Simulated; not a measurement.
**CH5AlBF: one molecule under many settings**

How do the results and run time of CH5AlBF respond when the settings are drawn wide?

Method: the settings change from run to run; program: unnamed code, Gaussian basis.

## (1) The geometry

The structure was relaxed beforehand with PBE0-D4 in a triple-zeta def2 set.

SMILES `C[BH][AlH][F]`, 9 atoms, charge 0, spin multiplicity 1.

Atoms are counted from 1 here; the program's logs count them from 0.

Bond lengths: C1–B2 1.554 Å, C1–H5 1.107 Å, C1–H6 1.091 Å, C1–H7 1.093 Å, B2–Al3 2.132 Å, B2–H8 1.205 Å, Al3–F4 1.660 Å, Al3–H9 1.589 Å. Angles: B2–C1–H5 101.7°, B2–C1–H6 117.5°, B2–C1–H7 114.8°, H5–C1–H6 106.0°, H5–C1–H7 105.1°, H6–C1–H7 110.1°, C1–B2–Al3 125.9°, C1–B2–H8 116.0°, Al3–B2–H8 118.1°, B2–Al3–F4 117.7°, B2–Al3–H9 127.6°, F4–Al3–H9 114.7°.

## (2) wPBEh/aug-cc-pVTZ

Options: multiplicity 3, a point charge of 2.00 e beside it.

Input file in.yaml:

```yaml
crystal:
  periodic: [false, false, false]
  atoms:
    - {symbol: C, position_ang: [-0.577871, 1.037856, 0.822116]}
    - {symbol: B, position_ang: [0.405862, 0.459964, -0.233486]}
    - {symbol: Al, position_ang: [0.617410, -1.597670, -0.750000]}
    - {symbol: F, position_ang: [-0.439361, -2.224453, -1.866562]}
    - {symbol: H, position_ang: [-1.446860, 1.310671, 0.193282]}
    - {symbol: H, position_ang: [-0.958802, 0.355755, 1.583369]}
    - {symbol: H, position_ang: [-0.255481, 1.974221, 1.284753]}
    - {symbol: H, position_ang: [1.051449, 1.268502, -0.851095]}
    - {symbol: H, position_ang: [1.692154, -2.631147, -0.199576]}
basis:
  gaussian: {orbitals: aug-cc-pVTZ, point_charges: [{charge: 2.00, position_ang: [6.103, 0.403, -0.131]}]}
magnetization: {spin_polarized: true, initial_magnetization: 2}
hamiltonian: {xc: {name: wPBEh}}
output: {forces: true}
```

The run is started by

```sh
dft run in.yaml --threads 2 --pin off --events-out ev --progress --plain --max-ram 4352MiB
```

The log of the run, cut to the lines that bear on the results:

```text
Functional definition: wPBEh
  name "wPBEh"
  cite "Heyd, Scuseria & Ernzerhof, J. Chem. Phys. 118, 8207 (2003) doi:10.1063/1.1564060"
  cite "Krukau, Vydrov, Izmaylov & Scuseria, J. Chem. Phys. 125, 224106 (2006) doi:10.1063/1.2404663"
  cite "Heyd & Scuseria, J. Chem. Phys. 120, 7274 (2004) doi:10.1063/1.1668634"
  cite "Ernzerhof & Perdew, J. Chem. Phys. 109, 3313 (1998) doi:10.1063/1.476928"
  cite "Perdew, Burke & Ernzerhof, Phys. Rev. Lett. 77, 3865 (1996) doi:10.1103/PhysRevLett.77.3865"
  parent pbe
[...]
1318 factors; their error is unknown
147 factors; integrals over basis functions are off by at most 2.6e-6 eV
[...]
a density is far from that of the atoms, so the factors are made again for it
1852 factors; integrals over basis functions are off by at most 1.1e-3 eV
155 factors; integrals over basis functions are off by at most 2.6e-6 eV
[...]
mean field -11103.08053681 eV, -408.0306837893 hartree, gradient 4.2e-5 eV, S^2 2.008867; 0 other end points of the search recorded, 0 dependent functions left out
[...]
reference -11103.08062658 eV, -408.0306870885 hartree; 20, 18 occupied and 283, 285 virtual orbitals, 1852 factors
Total energy: -11103.08062658 eV, -408.0306870885 hartree
Atom 0 at    -0.577871     1.037856     0.822116 Å, force     0.128525    -1.699711    -0.747583 eV/Å
Atom 1 at     0.405862     0.459964    -0.233486 Å, force     0.396364     3.672823     2.902922 eV/Å
Atom 2 at     0.617410    -1.597670    -0.750000 Å, force    -0.211673    -1.576305    -1.498574 eV/Å
Atom 3 at    -0.439361    -2.224453    -1.866562 Å, force     0.646971     0.771820     0.795458 eV/Å
Atom 4 at    -1.446860     1.310671     0.193282 Å, force     0.047307    -0.120526    -0.290805 eV/Å
Atom 5 at    -0.958802     0.355755     1.583369 Å, force    -0.172579    -0.043155     0.099164 eV/Å
Atom 6 at    -0.255481     1.974221     1.284753 Å, force     0.455228     0.014457     0.015485 eV/Å
Atom 7 at     1.051449     1.268502    -0.851095 Å, force     0.257096    -1.024334    -1.492907 eV/Å
Atom 8 at     1.692154    -2.631147    -0.199576 Å, force     0.303749     0.324347     0.263634 eV/Å
Dipole moment:    -3.662296    -0.278494     0.236806 e Å
```

Wall time 33 s (2 threads of Arm Neoverse V2, shared host); peak memory 1.3 GiB.

Largest force 4.698 eV/Å, dipole 17.68 D, ⟨S²⟩ 2.009.

## (3) LC-wPBE/6-31G*

This run has unrestricted orbitals, high accuracy.

Edit in.yaml of step 2 so:

```diff
@@ -13,5 +13,6 @@
 basis:
-  gaussian: {orbitals: aug-cc-pVTZ, point_charges: [{charge: 2.00, position_ang: [6.103, 0.403, -0.131]}]}
-magnetization: {spin_polarized: true, initial_magnetization: 2}
-hamiltonian: {xc: {name: wPBEh}}
+  gaussian: {orbitals: "6-31G*"}
+magnetization: {spin_polarized: true, initial_magnetization: 0}
+hamiltonian: {xc: {name: LC-wPBE}}
+accuracy: high
 output: {forces: true}
```

Same command.

The log of the run, cut to the lines that bear on the results:

```text
Functional definition: LC-wPBE
  name "LC-wPBE"
  cite "Vydrov & Scuseria, J. Chem. Phys. 125, 234109 (2006) doi:10.1063/1.2409292"
  cite "Heyd & Scuseria, J. Chem. Phys. 120, 7274 (2004) doi:10.1063/1.1668634"
  cite "Ernzerhof & Perdew, J. Chem. Phys. 109, 3313 (1998) doi:10.1063/1.476928"
  cite "Perdew, Burke & Ernzerhof, Phys. Rev. Lett. 77, 3865 (1996) doi:10.1103/PhysRevLett.77.3865"
  parent pbe
[...]
1648 factors; integrals over basis functions are off by at most 3.7e-9 eV
521 factors; integrals over basis functions are off by at most 2.6e-9 eV
[...]
mean field -11103.99853237 eV, -408.0644195039 hartree, gradient 6.9e-8 eV, S^2 0.000000; 0 other end points of the search recorded, 0 dependent functions left out
[...]
reference -11103.99853237 eV, -408.0644195039 hartree; 19, 19 occupied and 55, 55 virtual orbitals, 1648 factors
Total energy: -11103.99853237 eV, -408.0644195039 hartree
Atom 0 at    -0.577871     1.037856     0.822116 Å, force    -0.215488     0.122264    -0.018788 eV/Å
Atom 1 at     0.405862     0.459964    -0.233486 Å, force     0.195442    -0.127902    -0.086694 eV/Å
Atom 2 at     0.617410    -1.597670    -0.750000 Å, force     0.004014     0.132473     0.064798 eV/Å
Atom 3 at    -0.439361    -2.224453    -1.866562 Å, force    -0.076494    -0.077734    -0.092249 eV/Å
Atom 4 at    -1.446860     1.310671     0.193282 Å, force     0.038187    -0.014708     0.038084 eV/Å
Atom 5 at    -0.958802     0.355755     1.583369 Å, force     0.007454    -0.035181     0.048063 eV/Å
Atom 6 at    -0.255481     1.974221     1.284753 Å, force     0.028914     0.002451     0.028861 eV/Å
Atom 7 at     1.051449     1.268502    -0.851095 Å, force    -0.015292     0.018871    -0.002660 eV/Å
Atom 8 at     1.692154    -2.631147    -0.199576 Å, force     0.033263    -0.020534     0.020586 eV/Å
Dipole moment:     0.026245     0.318588     0.269286 e Å
```

Run time: 6 s. Hardware: 2 threads of Arm Neoverse V2, shared host; peak memory 0.29 GiB.

Largest force 0.249 eV/Å, dipole 2.01 D, ⟨S²⟩ 0.000.

## (4) wB97/6-31G*

This run has density fitting with cc-pVTZ-jkfit, relativity set to none.

Edit in.yaml of step 3 so:

```diff
@@ -13,6 +13,4 @@
 basis:
-  gaussian: {orbitals: "6-31G*"}
-magnetization: {spin_polarized: true, initial_magnetization: 0}
-hamiltonian: {xc: {name: LC-wPBE}}
-accuracy: high
+  gaussian: {orbitals: "6-31G*", fitting: {mean_field: cc-pVTZ-jkfit}}
+hamiltonian: {xc: {name: wB97}, pseudopotentials: {relativity: none}}
 output: {forces: true}
```

Same command.

The log of the run, cut to the lines that bear on the results:

```text
Functional definition: wB97
  name "wB97"
  cite "Chai & Head-Gordon, J. Chem. Phys. 128, 084106 (2008) doi:10.1063/1.2834918"
  cite "Becke, J. Chem. Phys. 107, 8554 (1997) doi:10.1063/1.475007"
[...]
  # The coefficients of nought are those of the uniform gas.
[...]
      + integral(e_c_pw_opposite_spin*poly(b97_u_opposite, 1, cos1, cos2, cos3, cos4))
508 factors; integrals over basis functions are off by at most 1.7e-1 eV
508 factors; integrals over basis functions are off by at most 2.7e-6 eV
[...]
mean field -11108.06223113 eV, -408.2137576791 hartree, gradient 3.5e-5 eV, S^2 0.000000; 0 other end points of the search recorded, 0 dependent functions left out
[...]
reference -11108.06221909 eV, -408.2137572365 hartree; 19, 19 occupied and 55, 55 virtual orbitals, 508 factors
Total energy: -11108.06221909 eV, -408.2137572365 hartree
Atom 0 at    -0.577871     1.037856     0.822116 Å, force    -0.267641     0.160097     0.056134 eV/Å
Atom 1 at     0.405862     0.459964    -0.233486 Å, force     0.286617    -0.215648    -0.166207 eV/Å
Atom 2 at     0.617410    -1.597670    -0.750000 Å, force     0.068263     0.100268     0.113360 eV/Å
Atom 3 at    -0.439361    -2.224453    -1.866562 Å, force    -0.148164    -0.120638    -0.168717 eV/Å
Atom 4 at    -1.446860     1.310671     0.193282 Å, force    -0.047348     0.012758    -0.006371 eV/Å
Atom 5 at    -0.958802     0.355755     1.583369 Å, force    -0.034078    -0.093811     0.125793 eV/Å
Atom 6 at    -0.255481     1.974221     1.284753 Å, force     0.050267     0.089534     0.081537 eV/Å
Atom 7 at     1.051449     1.268502    -0.851095 Å, force     0.045282     0.099383    -0.062612 eV/Å
Atom 8 at     1.692154    -2.631147    -0.199576 Å, force     0.046801    -0.031942     0.027083 eV/Å
Dipole moment:     0.031139     0.318401     0.266968 e Å
```

Run time: 2.4 s. Hardware: 2 threads of Arm Neoverse V2, shared host.

Largest force 0.395 eV/Å, dipole 2.00 D.

## (5) revPBE/ANO-RCC-VTZP

Set apart from the defaults: a point charge of 1.00 e beside it, high accuracy.

Edit in.yaml of step 4 so:

```diff
@@ -13,4 +13,5 @@
 basis:
-  gaussian: {orbitals: "6-31G*", fitting: {mean_field: cc-pVTZ-jkfit}}
-hamiltonian: {xc: {name: wB97}, pseudopotentials: {relativity: none}}
+  gaussian: {orbitals: ANO-RCC-VTZP, point_charges: [{charge: 1.00, position_ang: [4.381, 0.974, 0.585]}]}
+hamiltonian: {xc: {name: revPBE}}
+accuracy: high
 output: {forces: true}
```

The command is unchanged.

The log of the run, cut to the lines that bear on the results:

```text
Functional definition: revPBE
  name "revPBE"
  cite "Zhang & Yang, Phys. Rev. Lett. 80, 890 (1998) doi:10.1103/PhysRevLett.80.890"
  cite "Perdew, Burke & Ernzerhof, Phys. Rev. Lett. 77, 3865 (1996) doi:10.1103/PhysRevLett.77.3865"
[...]
3709 factors; integrals over basis functions are off by at most 3.3e-9 eV
[...]
mean field -11124.06953719 eV, -408.8020153266 hartree, gradient 9.5e-8 eV, S^2 0.000000; 0 other end points of the search recorded, 0 dependent functions left out
[...]
reference -11124.06954590 eV, -408.8020156466 hartree; 19, 19 occupied and 175, 175 virtual orbitals, 3709 factors
Total energy: -11124.06954590 eV, -408.8020156466 hartree
Relativity: scalar
Atom 0 at    -0.577871     1.037856     0.822116 Å, force     0.245502    -0.125470     0.026062 eV/Å
Atom 1 at     0.405862     0.459964    -0.233486 Å, force    -0.122769    -0.150218     0.030106 eV/Å
Atom 2 at     0.617410    -1.597670    -0.750000 Å, force     0.062391    -0.062439     0.260969 eV/Å
Atom 3 at    -0.439361    -2.224453    -1.866562 Å, force    -0.389502    -0.176766    -0.419633 eV/Å
Atom 4 at    -1.446860     1.310671     0.193282 Å, force    -0.206424     0.094474    -0.123936 eV/Å
Atom 5 at    -0.958802     0.355755     1.583369 Å, force    -0.116318    -0.135323     0.128041 eV/Å
Atom 6 at    -0.255481     1.974221     1.284753 Å, force    -0.013314     0.264774     0.091401 eV/Å
Atom 7 at     1.051449     1.268502    -0.851095 Å, force     0.315723     0.284515    -0.064494 eV/Å
Atom 8 at     1.692154    -2.631147    -0.199576 Å, force     0.267383     0.007892     0.111087 eV/Å
Dipole moment:    -0.269356     0.245166     0.274414 e Å
```

It took 2.5 min on 2 threads of Arm Neoverse V2, shared host; peak memory 1.1 GiB.

Largest force 0.599 eV/Å, dipole 2.19 D.

## (6) revPBE/cc-pVDZ

This run has charge +1, multiplicity 2, a grid of angular degree 47, D3(BJ) with three-body dispersion, relativity set to none.

Edit in.yaml of step 5 so:

```diff
@@ -13,5 +13,5 @@
 basis:
-  gaussian: {orbitals: ANO-RCC-VTZP, point_charges: [{charge: 1.00, position_ang: [4.381, 0.974, 0.585]}]}
-hamiltonian: {xc: {name: revPBE}}
-accuracy: high
-output: {forces: true}
+  gaussian: {orbitals: cc-pVDZ, final_grid: {core_spheres: 20, valence_spheres: 16, degree: 47}}
+total_charge: 1
+magnetization: {spin_polarized: true, initial_magnetization: 1}
+hamiltonian: {xc: {name: revPBE}, dispersion: d3bjatm, pseudopotentials: {relativity: none}}
```

Same command.

The log of the run:

```text
Functional definition: revPBE
  name "revPBE"
  cite "Zhang & Yang, Phys. Rev. Lett. 80, 890 (1998) doi:10.1103/PhysRevLett.80.890"
  cite "Perdew, Burke & Ernzerhof, Phys. Rev. Lett. 77, 3865 (1996) doi:10.1103/PhysRevLett.77.3865"
  parameter kappa = 1.245
  parameter beta = 0.06672455060314922
  exchange = pbe_x(kappa = kappa, mu = beta*pi^2/3)
  correlation = pbe_c(beta = beta)
1013 factors; their error is unknown
mean field evaluation 1: about -11078.3355 eV, gradient 6.7e1 eV
mean field evaluation 2: about -10873.8359 eV, gradient 1.9e2 eV
mean field evaluation 4: about -11093.0347 eV, gradient 2.7e1 eV
mean field evaluation 8: about -11097.4539 eV, gradient 6.3e-1 eV
mean field evaluation 16: about -11097.4063 eV, gradient 1.5e-3 eV
mean field -11097.40627611 eV, -407.8221585550 hartree, gradient 2.5e-5 eV, S^2 0.754115; 0 other end points of the search recorded, 0 dependent functions left out
reference -11097.40633160 eV, -407.8221605943 hartree; 19, 18 occupied and 66, 67 virtual orbitals, 1013 factors
Total energy: -11097.73348886 eV, -407.8341834015 hartree
```

Wall time 2.7 s (2 threads of Arm Neoverse V2, shared host).

⟨S²⟩ 0.754.

(Part 1 of 2 ends here.)
